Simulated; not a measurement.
**AlAs+ (doublet): correlated methods under varied settings**

Aim: run AlAs+ (doublet) at one geometry under a spread of methods and options, and see what each costs and gives.

Computed with an electronic-structure code, Gaussian basis. Level: the settings change from run to run.

6 further runs of the same task are left out: 2 for a known fault of the program, 2 that didn't finish, 2 set aside as unsound or not needed. Runs told in other sessions of the task aren't counted.

**1. What is computed**

The geometry is a PBE0/def2-TZVP stationary point (not a proven minimum). No spin-orbit coupling is included. The filled d shell of As may be among the frozen orbitals whatever the setting's name suggests.

2 atoms, charge 1, spin multiplicity 2.

Atoms are counted from 1 here; the program's logs count them from 0.

Bond lengths: Al1–As2 2.491 Å.

**2. MRCISD+Q(relaxed)(3,8)/6-31G**

Contents of in.yaml:

```yaml
crystal:
  periodic: [false, false, false]
  atoms:
    - {symbol: Al, position_ang: [0.000000, 0.000000, 0.000000]}
    - {symbol: As, position_ang: [0.000000, 0.000000, 2.491200]}
basis:
  gaussian: {orbitals: 6-31G}
total_charge: 1
magnetization: {spin_polarized: false, initial_magnetization: 1}
correlation: {method: fic_mrcisd_q_relaxed, electrons: outside_noble_gas, active_space: {window: {electrons: 3, orbitals: 8}}}
accuracy: high
```

Command:

```bash
> dft run in.yaml --threads 1 --pin off --events-out ev --progress --plain --max-ram 2393MiB
```

Output, cut to the lines that bear on the results:

```text
Functional definition: HF
  name "HF"
  cite "Fock, Z. Phys. 61, 126 (1930) doi:10.1007/BF01340294"
  parent pbe
[...]
676 factors; integrals over basis functions are off by at most 4.3e-9 eV
[...]
mean field -67359.52145495 eV, -2475.4167555457 hartree, gradient 2.6e-8 eV, S^2 0.750000; 15 other end points of the search recorded, 0 dependent functions left out
reference -67359.51203870 eV, -2475.4164095049 hartree; 23, 22 occupied and 19, 20 virtual orbitals, 676 factors
state -67360.89460908 eV, -2475.4672180295 hartree
contracted CI cycle   1: correlation 0.00000000 eV, 0.0000000000 hartree, residual 7.62e0 eV
contracted CI cycle   2: correlation -1.36031007 eV, -0.0499904731 hartree, residual 1.93e0 eV
contracted CI cycle   3: correlation -1.48611236 eV, -0.0546136220 hartree, residual 8.72e-1 eV
contracted CI cycle   4: correlation -1.50941749 eV, -0.0554700698 hartree, residual 3.48e-1 eV
contracted CI cycle   5: correlation -1.51322257 eV, -0.0556099038 hartree, residual 1.51e-1 eV
contracted CI cycle   6: correlation -1.51387428 eV, -0.0556338536 hartree, residual 8.24e-2 eV
contracted CI cycle   7: correlation -1.51408572 eV, -0.0556416240 hartree, residual 4.05e-2 eV
contracted CI cycle   8: correlation -1.51413612 eV, -0.0556434761 hartree, residual 1.63e-2 eV
contracted CI cycle   9: correlation -1.51414524 eV, -0.0556438113 hartree, residual 7.87e-3 eV
contracted CI cycle  10: correlation -1.51414754 eV, -0.0556438958 hartree, residual 4.23e-3 eV
contracted CI cycle  11: correlation -1.51414815 eV, -0.0556439184 hartree, residual 2.63e-3 eV
contracted CI cycle  12: correlation -1.51414845 eV, -0.0556439292 hartree, residual 2.02e-3 eV
contracted CI cycle  13: correlation -1.51414864 eV, -0.0556439361 hartree, residual 1.49e-3 eV
contracted CI cycle  14: correlation -1.51414874 eV, -0.0556439398 hartree, residual 9.80e-4 eV
contracted CI cycle  15: correlation -1.51414877 eV, -0.0556439411 hartree, residual 5.26e-4 eV
contracted CI cycle  16: correlation -1.51414879 eV, -0.0556439416 hartree, residual 3.12e-4 eV
contracted CI cycle  17: correlation -1.51414879 eV, -0.0556439417 hartree, residual 1.84e-4 eV
contracted CI cycle  18: correlation -1.51414879 eV, -0.0556439417 hartree, residual 1.34e-4 eV
contracted CI cycle  19: correlation -1.51414879 eV, -0.0556439418 hartree, residual 7.67e-5 eV
contracted CI cycle  20: correlation -1.51414879 eV, -0.0556439418 hartree, residual 3.47e-5 eV
contracted CI cycle  21: correlation -1.51414879 eV, -0.0556439418 hartree, residual 1.93e-5 eV
contracted CI cycle  22: correlation -1.51414879 eV, -0.0556439418 hartree, residual 9.35e-6 eV
contracted CI cycle  23: correlation -1.51414879 eV, -0.0556439418 hartree, residual 3.90e-6 eV
state -67360.89460908 eV, -2475.4672180295 hartree; corrected -67362.52043116 eV, -2475.5269658887 hartree
Total energy: -67362.52043116 eV, -2475.5269658887 hartree
```

Wall time 27 s (1 thread of Arm Neoverse V1, shared host).

From the report: 114 determinants; active occupations 1.01, 1.00, 0.98, 0.00, 0.00, 0.00, 0.00, 0.00.

**3. MRCISD+Q(relaxed)(1,2)/cc-pVDZ**

Contents of in.yaml:

```yaml
crystal:
  periodic: [false, false, false]
  atoms:
    - {symbol: Al, position_ang: [0.000000, 0.000000, 0.000000]}
    - {symbol: As, position_ang: [0.000000, 0.000000, 2.491200]}
basis:
  gaussian: {orbitals: cc-pVDZ, fitting: {mean_field: def2-universal-jkfit}}
total_charge: 1
magnetization: {spin_polarized: false, initial_magnetization: 1}
correlation: {method: fic_mrcisd_q_relaxed, electrons: outside_noble_gas, active_space: {window: {electrons: 1, orbitals: 2}}}
scf: {lower_state_search: off}
```

The command is unchanged.

Output, cut to the lines that bear on the results:

```text
Functional definition: HF
  name "HF"
  cite "Fock, Z. Phys. 61, 126 (1930) doi:10.1007/BF01340294"
  parent pbe
[...]
394 factors; integrals over basis functions are off by at most 5.1e-2 eV
[...]
mean field -67368.75524421 eV, -2475.7560910422 hartree, gradient 9.1e-7 eV, S^2 0.750000; 0 other end points of the search recorded, 0 dependent functions left out
reference -67368.75524421 eV, -2475.7560910422 hartree; 23, 22 occupied and 22, 23 virtual orbitals, 394 factors
state -67368.75524421 eV, -2475.7560910422 hartree
contracted CI cycle   1: correlation 0.00000000 eV, 0.0000000000 hartree, residual 1.11e1 eV
contracted CI cycle   2: correlation -3.22778829 eV, -0.1186190318 hartree, residual 2.04e0 eV
contracted CI cycle   3: correlation -3.38558381 eV, -0.1244179101 hartree, residual 8.40e-1 eV
contracted CI cycle   4: correlation -3.41396445 eV, -0.1254608795 hartree, residual 3.70e-1 eV
[...]
contracted CI cycle   8: correlation -3.43056712 eV, -0.1260710162 hartree, residual 5.12e-2 eV
contracted CI cycle   9: correlation -3.43065807 eV, -0.1260743588 hartree, residual 1.86e-2 eV
contracted CI cycle  10: correlation -3.43066925 eV, -0.1260747697 hartree, residual 6.79e-3 eV
contracted CI cycle  11: correlation -3.43067108 eV, -0.1260748369 hartree, residual 3.30e-3 eV
contracted CI cycle  12: correlation -3.43067148 eV, -0.1260748517 hartree, residual 1.14e-3 eV
contracted CI cycle  13: correlation -3.43067153 eV, -0.1260748532 hartree, residual 3.11e-4 eV
contracted CI cycle  14: correlation -3.43067153 eV, -0.1260748533 hartree, residual 1.01e-4 eV
state -67368.75524421 eV, -2475.7560910422 hartree; corrected -67372.66422107 eV, -2475.8997432922 hartree
WARN: 1 active orbitals are nearly empty or full. The corrections depend on them more than the energy does, and are more stable in an active space without them
Total energy: -67372.66422107 eV, -2475.8997432922 hartree
Checks for a lower state left out: stability, starts, cluster_reference, orbital_swaps, neighbouring_geometries, increment
```

It took 1.3 s on 1 thread of Arm Neoverse V1, shared host.

From the report: 1 determinant; active occupations 1.00, 0.00. The report marks this result as in doubt.

**4. CCSD on ROHF/cc-pVDZ**

Contents of in.yaml:

```yaml
crystal:
  periodic: [false, false, false]
  atoms:
    - {symbol: Al, position_ang: [0.000000, 0.000000, 0.000000]}
    - {symbol: As, position_ang: [0.000000, 0.000000, 2.491200]}
basis:
  gaussian: {orbitals: cc-pVDZ}
total_charge: 1
magnetization: {spin_polarized: false, initial_magnetization: 1}
correlation: {method: ccsd, electrons: outside_noble_gas}
```

Same command.

Output, cut to the lines that bear on the results:

```text
Functional definition: HF
  name "HF"
  cite "Fock, Z. Phys. 61, 126 (1930) doi:10.1007/BF01340294"
  parent pbe
[...]
511 factors; integrals over basis functions are off by at most 6.7e-4 eV
[...]
mean field -67368.78175920 eV, -2475.7570654503 hartree, gradient 1.7e-6 eV, S^2 0.750000; 19 other end points of the search recorded, 0 dependent functions left out
[...]
determinant -67368.78175920 eV, -2475.7570654503 hartree, with singles and doubles -67372.66927308 eV, -2475.8999289504 hartree
determinant -67368.75646478 eV, -2475.7561358974 hartree, with singles and doubles -67372.45522115 eV, -2475.8920626869 hartree
determinant -67368.75646478 eV, -2475.7561358974 hartree, with singles and doubles -67372.45522149 eV, -2475.8920626993 hartree
determinant -67368.63453521 eV, -2475.7516550684 hartree, with singles and doubles -67372.22325337 eV, -2475.8835380281 hartree
[...]
determinant -67368.59220293 eV, -2475.7500993859 hartree, with singles and doubles -67372.48560375 eV, -2475.8931792269 hartree
determinant -67368.53270886 eV, -2475.7479130191 hartree, with singles and doubles -67372.52520995 eV, -2475.8946347279 hartree
unrestricted determinant -67370.54169031 eV, -2475.8217417254 hartree, S^2 1.8204
19 core orbitals not correlated: weight in the atoms' cores, before any rotation towards them, 1.000 or more for the frozen orbitals, at most 0.000 for the correlated occupied ones
reference -67368.78175920 eV, -2475.7570654503 hartree; 4, 3 occupied and 22, 23 virtual orbitals, 511 factors
second order -2.82531283 eV of doubles, -0.05809434 eV of singles
cycle   1  -3.95829167 eV  change   -1.1e-6 eV  update   7.0e-6
[...]
cycle   9  -3.95829129 eV  change    6.2e-7 eV  update   1.7e-6
WARN: the results are in doubt because among natural orbitals full CI differs from the method by -0.162 eV
Total energy: -67372.74005049 eV, -2475.9025299721 hartree
In doubt: among natural orbitals full CI differs from the method by -0.162 eV
```

Run time: 20 s. Hardware: 1 thread of Arm Neoverse V1, shared host.

From the report: correlation -3.9583 eV; T1 0.178; largest double amplitude 0.43. Mind the lines of doubt at the end of the log.

**5. CCSD on ROHF/6-31G**

Contents of in.yaml:

```yaml
crystal:
  periodic: [false, false, false]
  atoms:
    - {symbol: Al, position_ang: [0.000000, 0.000000, 0.000000]}
    - {symbol: As, position_ang: [0.000000, 0.000000, 2.491200]}
basis:
  gaussian: {orbitals: 6-31G}
total_charge: 1
magnetization: {spin_polarized: false, initial_magnetization: 1}
correlation: {method: ccsd, electrons: valence, diis_vectors: 12}
```

The command is unchanged.

Output, cut to the lines that bear on the results:

```text
Functional definition: HF
  name "HF"
  cite "Fock, Z. Phys. 61, 126 (1930) doi:10.1007/BF01340294"
  parent pbe
[...]
388 factors; integrals over basis functions are off by at most 3.9e-4 eV
[...]
mean field -67359.52133112 eV, -2475.4167509951 hartree, gradient 5.5e-6 eV, S^2 0.750000; 19 other end points of the search recorded, 0 dependent functions left out
[...]
determinant -67359.52133112 eV, -2475.4167509951 hartree, with singles and doubles -67365.66736795 eV, -2475.6426136829 hartree
determinant -67359.51192007 eV, -2475.4164051455 hartree, with singles and doubles -67365.45861716 eV, -2475.6349422328 hartree
determinant -67359.38995884 eV, -2475.4119231531 hartree, with singles and doubles -67365.14808032 eV, -2475.6235302145 hartree
determinant -67359.36024608 eV, -2475.4108312293 hartree, with singles and doubles -67365.34055094 eV, -2475.6306033794 hartree
[...]
determinant -67359.36024608 eV, -2475.4108312293 hartree, with singles and doubles -67365.50445953 eV, -2475.6366269086 hartree
determinant -67359.33713856 eV, -2475.4099820434 hartree, with singles and doubles -67365.59492058 eV, -2475.6399512910 hartree
determinant -67359.33353206 eV, -2475.4098495070 hartree, with singles and doubles -67365.59390049 eV, -2475.6399138035 hartree
unrestricted determinant -67361.14925131 eV, -2475.4765759587 hartree, S^2 1.7957
14 core orbitals not correlated: weight in the atoms' cores, before any rotation towards them, 1.000 or more for the frozen orbitals, at most 0.000 for the correlated occupied ones
reference -67359.52133112 eV, -2475.4167509951 hartree; 9, 8 occupied and 19, 20 virtual orbitals, 388 factors
second order -5.57023136 eV of doubles, -0.01408151 eV of singles
cycle   1  -6.35931368 eV  change    3.0e-6 eV  update   5.1e-6
WARN: these amplitudes may be one of several solutions (largest doubles amplitude 0.60, level shift 0.00 eV)
Total energy: -67365.88064480 eV, -2475.6504514625 hartree
```

Run time: 19 s. Hardware: 1 thread of Arm Neoverse V1, shared host.

From the report: correlation -6.3593 eV; T1 0.069; largest double amplitude 0.60. The report flags that the cluster equations may have other roots.

(Part 1 of 2 ends here.)
